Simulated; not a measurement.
# Ti2O: tests of the settings

One table from this session's results is given with a row withheld; the runs are named, their logs left out.

Program: an electronic-structure code. Level of theory: DFT r2SCAN, scalar-relativistic, plane waves, PAW for the base; runs at other levels say so in their headings and inputs. These are calculated values, not measurements.

1 further run of the same task is left out (set aside as unsound or not needed).

## The starting structure

The structure is trigonal, space group P-3m1 (No. 164). The conventional cell has a = 2.919 Å, b = 2.919 Å, c = 4.713 Å, α = 90.00°, β = 90.00°, γ = 120.00°. Ti (site symmetry 3m) has 3 O at 2.14 Å in its first shell of neighbours. O (site symmetry -3m) has 6 Ti at 2.14 Å in its first shell of neighbours.

As a file:

```
CELL_PARAMETERS angstrom
2.91940 0.00000 0.00000
-1.45970 2.52827 0.00000
0.00000 0.00000 4.71300
ATOMIC_POSITIONS crystal
Ti 0.66667 0.33333 0.27874
Ti 0.33333 0.66667 0.72126
O 0.00000 0.00000 0.00000
```

Source of the structure: the Crystallography Open Database. It is taken as it stands there.

## The base input

input.yaml

```yaml
crystal:
  lattice:
    - [2.9193980238, 0.0, 0.0]
    - [-1.4596990119, 2.5282728524, 0.0]
    - [0.0, 0.0, 4.713]
  atoms:
    - { symbol: Ti, position: [0.6666666667, 0.3333333333, 0.27874] }
    - { symbol: Ti, position: [0.3333333333, 0.6666666667, 0.72126] }
    - { symbol: O, position: [0.0, 0.0, 0.0] }
basis:
  ecutwfc: 500
kpoints:
  mp_grid: { grid: [18, 18, 10] }
hamiltonian:
  xc: r2scan
scf:
  occupations: { method: gaussian, width: 0.1 }
output:
  forces: true
  stress: true
  eigenvalues: true
  populations: true
```

It was run beforehand and gave: -1860.2015 eV/atom at zero smearing, pressure 9.02 GPa, largest force 1.049 eV/Å, no gap on the mesh, in 8 SCF cycles and 27 s.

Set-up of the first run:

input.yaml

```yaml
crystal:
  lattice:
    - [2.9193980238, 0.0, 0.0]
    - [-1.4596990119, 2.5282728524, 0.0]
    - [0.0, 0.0, 4.713]
  atoms:
    - { symbol: Ti, position: [0.6666666667, 0.3333333333, 0.27874] }
    - { symbol: Ti, position: [0.3333333333, 0.6666666667, 0.72126] }
    - { symbol: O, position: [0.0, 0.0, 0.0] }
basis:
  ecutwfc: 420
kpoints:
  mp_grid: { grid: [18, 18, 10] }
hamiltonian:
  xc: lda
scf:
  occupations: { method: gaussian, width: 0.1 }
output:
  forces: true
  stress: true
  eigenvalues: true
```

On the command line:

```bash
dft run input.yaml --threads 1 --pin off --max-ram 2560MiB --backend cpu --events-out ev --progress --plain --runs-dir out
```

Steps of the session up to this table: Functional: LDA; Functional set to PBE; Functional set to PBEsol.

One table of the session follows, with a row left open; its other results are not shown here.

It belongs to the step «What the functional changes». 

```
functional  pressure (GPa)  largest force (eV/Å)
    r2SCAN             9.0                 1.049
       LDA            -1.8                 1.447
       PBE            11.9                 1.108
    PBEsol               ?                     ?
```

Q: Estimate the row for PBEsol from the others.

**Answer.** pressure (GPa): 4.4; largest force (eV/Å): 1.329. In the column «pressure (GPa)» it lies between LDA (-1.8) and r2SCAN (9.0).

Caveats from the session: The listed cell is far from this method's equilibrium (9.0 GPa, forces up to 1.05 eV/Å), so its values are not those of the relaxed crystal. The final runs have no spin polarisation, so a magnetic state may lie lower.

Wall time of the runs with 3 atoms in the input, where recorded: LDA single point, 9.3 s; PBE single point, 12 s; PBEsol single point, 13 s; r2SCAN single point (3 runs), 14 to 99 s each. They ran on one thread of Arm Neoverse V2 or Intel Xeon 6975P-C (Granite Rapids). Each time covers all that its run computed. The hosts were shared, and the program was a development build.
